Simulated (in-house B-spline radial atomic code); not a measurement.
# Ge⁺: a fraction of an electron removed from 4p

Aim: the energy of Ge⁺ as a fraction of an electron is removed from 4p, to see how far it bends away from a straight line.

Method: scalar-relativistic (spin-free one-electron X2C) TPSS, spin-polarised, spherical fractional occupations, Fermi nucleus, basis-set limit. Code: in-house B-spline radial atomic code version 1.

## Step 1: The atom as given

| Property | Result |
| --- | --- |
| element | germanium (Z = 32) |
| charge | +1 |
| electrons | 31 |
| configuration | [Ar] 3d10 4s2 4p1 |
| Hamiltonian | scalar-relativistic (X2C) |
| nucleus | Fermi, rms radius 4.074 fm |

The outer shells:

[Ar] 3d10 4s2 4p1
```
[Ar] core
3d [↑↓][↑↓][↑↓][↑↓][↑↓]
4s [↑↓]
4p [↑ ][  ][  ]
```

Where spins are not typed, each open shell is filled with up spins first.

## Step 2: The start, at fraction 0

Settings of the run:

```ini
Z = 32
electrons = 31.0
configuration = [Ar] 3d10 4s2 4p1
hamiltonian = x2c
method = tpss,tpss
spin_polarised = True
nucleus = fermi
rms_radius = 4.0742
mass_number = 74
atomic_mass = 73.92117776
speed_of_light = 137.035999084
```

## Step 3: 0.1 electron removed from 4p

The settings differ from step 2 so:

```diff
@@ -1,4 +1,4 @@
 Z = 32
-electrons = 31.0
-configuration = [Ar] 3d10 4s2 4p1
+electrons = 30.9
+configuration = [Ar] 3d10 4s2 4p0.9
 hamiltonian = x2c
```

## Step 4: 0.19 electron removed from 4p

The settings differ from step 3 so:

```diff
@@ -1,4 +1,4 @@
 Z = 32
-electrons = 30.9
-configuration = [Ar] 3d10 4s2 4p0.9
+electrons = 30.81
+configuration = [Ar] 3d10 4s2 4p0.81
 hamiltonian = x2c
```

## Step 5: 0.31 electron removed from 4p

The settings differ from step 4 so:

```diff
@@ -1,4 +1,4 @@
 Z = 32
-electrons = 30.81
-configuration = [Ar] 3d10 4s2 4p0.81
+electrons = 30.69
+configuration = [Ar] 3d10 4s2 4p0.69
 hamiltonian = x2c
```

## Step 6: 0.43 electron removed from 4p

The settings differ from step 5 so:

```diff
@@ -1,4 +1,4 @@
 Z = 32
-electrons = 30.69
-configuration = [Ar] 3d10 4s2 4p0.69
+electrons = 30.57
+configuration = [Ar] 3d10 4s2 4p0.57
 hamiltonian = x2c
```

## Step 7: 0.5 electron removed from 4p

The settings differ from step 6 so:

```diff
@@ -1,4 +1,4 @@
 Z = 32
-electrons = 30.57
-configuration = [Ar] 3d10 4s2 4p0.57
+electrons = 30.5
+configuration = [Ar] 3d10 4s2 4p0.5
 hamiltonian = x2c
```

## Step 8: 0.58 electron removed from 4p

The settings differ from step 7 so:

```diff
@@ -1,4 +1,4 @@
 Z = 32
-electrons = 30.5
-configuration = [Ar] 3d10 4s2 4p0.5
+electrons = 30.42
+configuration = [Ar] 3d10 4s2 4p0.42
 hamiltonian = x2c
```

## Step 9: 0.74 electron removed from 4p

The settings differ from step 8 so:

```diff
@@ -1,4 +1,4 @@
 Z = 32
-electrons = 30.42
-configuration = [Ar] 3d10 4s2 4p0.42
+electrons = 30.26
+configuration = [Ar] 3d10 4s2 4p0.26
 hamiltonian = x2c
```

## Step 10: 0.79 electron removed from 4p

The settings differ from step 9 so:

```diff
@@ -1,4 +1,4 @@
 Z = 32
-electrons = 30.26
-configuration = [Ar] 3d10 4s2 4p0.26
+electrons = 30.21
+configuration = [Ar] 3d10 4s2 4p0.21
 hamiltonian = x2c
```

## Step 11: 0.98 electron removed from 4p

The settings differ from step 10 so:

```diff
@@ -1,4 +1,4 @@
 Z = 32
-electrons = 30.21
-configuration = [Ar] 3d10 4s2 4p0.21
+electrons = 30.02
+configuration = [Ar] 3d10 4s2 4p0.02
 hamiltonian = x2c
```

## Step 12: 1 electron removed from 4p

The settings differ from step 11 so:

```diff
@@ -1,4 +1,4 @@
 Z = 32
-electrons = 30.02
-configuration = [Ar] 3d10 4s2 4p0.02
+electrons = 30.0
+configuration = [Ar] 3d10 4s2
 hamiltonian = x2c
```

Before running: How does the energy change with the fraction, and which way and how far does it bend from the straight line between the ends?

As calculated:

| fraction | energy change (eV) | less the straight line (eV) | level 4p up (eV) | sum of <r²> (bohr²) |
| --- | --- | --- | --- | --- |
| 0 | 0.0000 | 0.0000 | -11.679 | 27.988 |
| 0.1 | 1.2065 | -0.3560 | -12.453 | 27.018 |
| 0.19 | 2.3589 | -0.6099 | -13.156 | 26.174 |
| 0.31 | 3.9942 | -0.8497 | -14.100 | 25.092 |
| 0.43 | 5.7433 | -0.9756 | -15.052 | 24.052 |
| 0.5 | 6.8165 | -0.9962 | -15.610 | 23.465 |
| 0.58 | 8.0909 | -0.9718 | -16.250 | 22.810 |
| 0.74 | 10.7937 | -0.7691 | -17.535 | 21.547 |
| 0.79 | 11.6805 | -0.6636 | -17.938 | 21.164 |
| 0.98 | 15.2343 | -0.0785 | -19.472 | 19.759 |
| 1 | 15.6254 | 0.0000 | empty | 19.615 |

What this shows: From fraction 0 to 1 the energy changes by 15.625 eV. It sags under the straight line by up to 1.00 eV (at 0.5); exact theory is straight between whole electron numbers, so this convex bend is an error (delocalisation) that favours fractional charges. Slater's transition state, the slope from the orbital energy at fraction 0.5 (Janak's theorem), gives 15.610 eV for the whole step. The tabulated ionisation energy is 15.9346 ± 2.5e-05 eV (measured; NIST Atomic Spectra Database), so the whole step is off by -0.31 eV, and minus the highest level at fraction 0 (11.679 eV) by -4.26 eV. Spin-orbit coupling is left out. Open shells are averaged (over orientations, and over spins where the run is restricted), while tables refer to the lowest levels.

**Sources of the measured values.**

NIST Atomic Spectra Database reports: ionisation energy of Ge⁺ 15.9346 eV.

Timing: 11 timed runs behind this took 0.26 to 0.47 s of wall time each (median 0.29 s), on one thread (processor not recorded).
